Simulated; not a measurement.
# PbO (Pbcm): relaxation of cell and ions in Python

What cell does PbO (Pbcm) relax to? The task is a relaxation of cell and ions, for PbO (Pbcm).

All numbers are computed with an electronic-structure code, driven from Python. Level of theory: DFT PBEsol, plane waves, PAW.

## 1. Starting point

It takes space group Pbcm (No. 57, orthorhombic). Conventional cell: a = 5.876 Å, b = 5.476 Å, c = 4.743 Å, α = 90.00°, β = 90.00°, γ = 90.00°. Pb (site symmetry m) is surrounded by 4 O at 2.17 to 2.50 Å. O (site symmetry m) has 4 Pb at 2.17 to 2.50 Å in its first shell of neighbours.

The script holds or builds the structure itself.

## 2. The code

vcrelax_pbo.py reads:

```python
"""Relax cell and ions of PbO."""

import dft as az
from ase import Atoms
from ase.io import write
from ase.neighborlist import neighbor_list
import numpy as np

def edges_and_angles(cell):
    cell = np.asarray(cell)
    a, b, c = np.linalg.norm(cell, axis=1)
    cosines = cell[1] @ cell[2] / (b * c), cell[0] @ cell[2] / (a * c), cell[0] @ cell[1] / (a * b)
    return (a, b, c, *np.degrees(np.arccos(cosines)))


def main() -> None:
    vectors = np.array([
        [5.876, 0.0, 0.0],
        [0.0, 5.476, 0.0],
        [0.0, 0.0, 4.743],
    ])
    xtal = (
        az.Lattice.of(vectors)
        .atom("Pb", (0.231, 0.014, 0.25))
        .atom("Pb", (0.769, 0.986, 0.75))
        .atom("Pb", (0.231, 0.486, 0.75))
        .atom("Pb", (0.769, 0.514, 0.25))
        .atom("O", (0.868, 0.082, 0.25))
        .atom("O", (0.132, 0.918, 0.75))
        .atom("O", (0.868, 0.418, 0.75))
        .atom("O", (0.132, 0.582, 0.25))
    )

    # every cell quantity that the symmetry leaves free
    setup = xtal.calculation()
    setup = setup.occupations("Gaussian", width=0.05)
    setup = setup.kpoints(4, 6, 6)
    setup = setup.basis(510)
    setup = setup.pseudopotentials("paw").functional(az.Functional.PBESOL)
    setup = setup.relax(force_tolerance=0.05, cell=True, stress_tolerance=0.01)
    steps = []


    def follow(event):
        if event["event"] != "relax_step":
            return
        row = event["data"]
        steps.append(row)
        print(f"step {row['step']:3d}  E = {row['lagrangian_ev']:.5f} eV  largest force component = {row['allowed_force_max_ev_ang']:.4f} eV/A  P = {row['pressure_gpa']:.3f} GPa")


    result = setup.session().plan(threads=1).execute(on_event=follow)
    report = result.report

    first, last = steps[0], steps[-1]
    symbols = [site.symbol for site in result.lattice.sites]
    print(f"energy gained {first['lagrangian_ev'] - last['lagrangian_ev']:.4f} eV in {len(steps) - 1} steps")
    for label, vectors in (("before", first["cell_ang"]), ("after", result.lattice.cell_ang)):
        print(label, "a b c (A) {:.4f} {:.4f} {:.4f}  angles {:.2f} {:.2f} {:.2f}".format(*edges_and_angles(vectors)), f" V = {abs(np.linalg.det(vectors)):.3f} A^3")
    print("final stress xx yy zz (GPa, compression positive):", np.round(np.diag(report["stress_gpa"]), 3) + 0.0)

    change = np.array(last["positions_ang"]) @ np.linalg.inv(last["cell_ang"]) - np.array(first["positions_ang"]) @ np.linalg.inv(first["cell_ang"])
    moved = np.linalg.norm(change @ np.array(last["cell_ang"]), axis=1)
    print("displacement within the cell, strain taken out (A):", " ".join(f"{s}:{d:.3f}" for s, d in zip(symbols, moved)))

    print("atom   start x y z (A)              end x y z (A)")
    for symbol, a, b in zip(symbols, first["positions_ang"], last["positions_ang"]):
        print(f"{symbol:3s}", " ".join(f"{v:8.4f}" for v in a), "  ", " ".join(f"{v:8.4f}" for v in b))

    final = Atoms(symbols, positions=last["positions_ang"], cell=result.lattice.cell_ang, pbc=True)
    i, j, d = neighbor_list("ijd", final, 4.5)
    print("neighbours within 1.2 times the shortest distance of each atom (A)")
    for atom in range(len(final)):
        near = [m for m in np.argsort(d) if i[m] == atom]
        shell = [m for m in near if d[m] < 1.2 * d[near[0]]]
        print(f"{symbols[atom]}{atom} ({len(shell)}):", ", ".join(f"{symbols[j[m]]} {d[m]:.3f}" for m in shell))

    relaxed = Atoms(symbols, positions=[site.position_ang for site in result.lattice.sites], cell=result.lattice.cell_ang, pbc=True)
    write("relaxed.cif", relaxed, format="cif")

    n_atoms = len(report["lattice"]["sites"])
    print("F =", round(report["free_energy_ev"], 4), "eV for", n_atoms, "atoms")
    print("E(sigma -> 0) =", round(report["energy_sigma0_ev"], 4), "eV, TS =", round(report["entropy_ts_ev"], 5), "eV")
    print("closed by", report["closed_by"], "after", report["n_iterations"], "iterations")


if __name__ == "__main__":
    main()
```

## 3. The run

Launch:

```bash
> python vcrelax_pbo.py
```

The log of the run:

```text
step   1  E = -49261.35497 eV  largest force component = 0.9638 eV/A  P = -1.802 GPa
step   2  E = -49261.49947 eV  largest force component = 0.9375 eV/A  P = 4.017 GPa
step   3  E = -49261.68427 eV  largest force component = 0.2314 eV/A  P = -0.523 GPa
step   4  E = -49261.70320 eV  largest force component = 0.1397 eV/A  P = -0.384 GPa
step   5  E = -49261.71441 eV  largest force component = 0.0292 eV/A  P = -0.026 GPa
step   6  E = -49261.72229 eV  largest force component = 0.0355 eV/A  P = 0.112 GPa
step   7  E = -49261.72428 eV  largest force component = 0.0193 eV/A  P = -0.202 GPa
step   8  E = -49261.72516 eV  largest force component = 0.0033 eV/A  P = 0.014 GPa
step   9  E = -49261.72516 eV  largest force component = 0.0027 eV/A  P = -0.010 GPa
step  10  E = -49261.72516 eV  largest force component = 0.0001 eV/A  P = 0.001 GPa
step  11  E = -49261.72525 eV  largest force component = 0.0001 eV/A  P = 0.002 GPa
energy gained 0.3703 eV in 10 steps
before a b c (A) 5.8760 5.4760 4.7430  angles 90.00 90.00 90.00  V = 152.615 A^3
after a b c (A) 5.9416 5.5406 4.7120  angles 90.00 90.00 90.00  V = 155.121 A^3
final stress xx yy zz (GPa, compression positive): [0.003 0.002 0.001]
displacement within the cell, strain taken out (A): Pb:0.142 Pb:0.142 Pb:0.142 Pb:0.142 O:0.061 O:0.061 O:0.061 O:0.061
atom   start x y z (A)              end x y z (A)
Pb    1.3574   0.0767   1.1858      1.3597  -0.0643   1.1780
Pb    4.5186   5.3993   3.5573      4.5819   5.6049   3.5340
Pb    1.3574   2.6613   3.5573      1.3597   2.8346   3.5340
Pb    4.5186   2.8147   1.1858      4.5819   2.7061   1.1780
O     5.1004   0.4490   1.1858      5.1389   0.5121   1.1780
O     0.7756   5.0270   3.5573      0.8027   5.0285   3.5340
O     5.1004   2.2890   3.5573      5.1389   2.2582   3.5340
O     0.7756   3.1870   1.1858      0.8027   3.2824   1.1780
neighbours within 1.2 times the shortest distance of each atom (A)
Pb0 (4): O 2.238, O 2.264, O 2.462, O 2.462
Pb1 (4): O 2.238, O 2.264, O 2.462, O 2.462
Pb2 (4): O 2.238, O 2.264, O 2.462, O 2.462
Pb3 (4): O 2.238, O 2.264, O 2.462, O 2.462
O4 (4): Pb 2.238, Pb 2.264, Pb 2.462, Pb 2.462
O5 (4): Pb 2.238, Pb 2.264, Pb 2.462, Pb 2.462
O6 (4): Pb 2.238, Pb 2.264, Pb 2.462, Pb 2.462
O7 (4): Pb 2.238, Pb 2.264, Pb 2.462, Pb 2.462
F = -49261.7252 eV for 8 atoms
E(sigma -> 0) = -49261.7252 eV, TS = 0.0 eV
closed by deck_thresholds after 6 iterations
```

Wall time 4 min (1 thread of Intel Xeon Platinum 8175M at 2.50GHz (Skylake/Cascade Lake), shared host); peak memory 0.77 GiB.

relaxed.cif, as written:

```cif
data_image0
_chemical_formula_structural       Pb4O4
_chemical_formula_sum              "Pb4 O4"
_cell_length_a       5.941621755045056
_cell_length_b       5.5406399060861755
_cell_length_c       4.712017820096755
_cell_angle_alpha    90.0
_cell_angle_beta     90.0
_cell_angle_gamma    90.0

_space_group_name_H-M_alt    "P 1"
_space_group_IT_number       1

loop_
  _space_group_symop_operation_xyz
  'x, y, z'

loop_
  _atom_site_type_symbol
  _atom_site_label
  _atom_site_symmetry_multiplicity
  _atom_site_fract_x
  _atom_site_fract_y
  _atom_site_fract_z
  _atom_site_occupancy
  Pb  Pb1       1.0  0.2288461496460759  0.9884035324843283  0.25  1.0000
  Pb  Pb2       1.0  0.771153850353924  0.011596467515671671  0.75  1.0000
  Pb  Pb3       1.0  0.2288461496460759  0.5115964675156717  0.75  1.0000
  Pb  Pb4       1.0  0.771153850353924  0.4884035324843283  0.25  1.0000
  O   O1        1.0  0.8649015177855469  0.09242700766326958  0.25  1.0000
  O   O2        1.0  0.1350984822144534  0.9075729923367304  0.75  1.0000
  O   O3        1.0  0.8649015177855469  0.40757299233673044  0.75  1.0000
  O   O4        1.0  0.1350984822144534  0.5924270076632695  0.25  1.0000
```

## 4. Size and end state of the run

From the engine's report, whether the script printed it or not:

```csv
item,value
SCF cycles in all,67
k-points solved,48
plane waves,4041
bands,48
valence electrons,80
free energy (eV),-49261.72525
Fermi level (eV),9.085
"lowest empty less highest filled level on the mesh, by band count (eV)",2.055
pressure (GPa; positive when compressed),0.00
```

## 5. The relaxation, step by step

Step by step:

| step | E - E(step 1) (eV/cell) | largest force component (eV/Å) | pressure (GPa) | volume (Å³) |
| --- | --- | --- | --- | --- |
| 1 | 0.0000 | 0.9638 | -1.80 | 152.62 |
| 2 | -0.1445 | 0.9375 | 4.02 | 152.23 |
| 3 | -0.3293 | 0.2314 | -0.52 | 153.58 |
| 4 | -0.3482 | 0.1397 | -0.38 | 152.93 |
| 5 | -0.3594 | 0.0292 | -0.03 | 153.05 |
| 6 | -0.3673 | 0.0355 | 0.11 | 154.03 |
| 7 | -0.3693 | 0.0193 | -0.20 | 156.11 |
| 8 | -0.3702 | 0.0033 | 0.01 | 155.15 |
| 9 | -0.3702 | 0.0027 | -0.01 | 155.10 |
| 10 | -0.3702 | 0.0001 | 0.00 | 155.12 |
| 11 | -0.3703 | 0.0001 | 0.00 | 155.12 |

Step 1 is the start. Step 11 repeats the geometry before it on a plane-wave basis chosen anew for that cell, so its energy need not be comparable with the rows above.

|  | before | after | change |
| --- | --- | --- | --- |
| a (Å) | 5.876 | 5.942 | +1.1 % |
| b (Å) | 5.476 | 5.541 | +1.2 % |
| c (Å) | 4.743 | 4.712 | -0.7 % |
| volume (Å³/atom) | 19.08 | 19.39 | +1.6 % |
| shortest distance (Å) | 2.165 | 2.238 | +3.4 % |
| space group (0.01 Å) | Pbcm | Pbcm | same |

The run keeps the 8 symmetry operations of the start, so it could not have lowered the symmetry.

## 6. What came out

```
                                         quantity                                                                      value
                                      free energy                                        -49261.7252 eV (-6157.7157 eV/atom)
                          moves of the relaxation                                                                          9
energy gained (ahead of the last change of basis)                                                              46.3 meV/atom
                     last largest force component                                                                0.0001 eV/Å
                        relaxed conventional cell  a = 5.942 Å, b = 5.541 Å, c = 4.712 Å, α = 90.00°, β = 90.00°, γ = 90.00°
                           space group at the end                                                                       Pbcm
```

The volume grew by 1.6 % over 9 moves, and the space group stayed Pbcm. Reading the output:
- Energies along a relaxation are free energies. Rows at an unchanged volume are solved on a plane-wave basis chosen afresh for that cell, so the energy jumps there and such rows are no steps of the walk.
- The structure is layered, and without a dispersion term the spacing of the layers is poorly determined.
- In a crystal with a gap the Fermi level's place inside it depends on smearing and mesh.
- Spin-orbit coupling, which matters for elements this heavy, is left out.
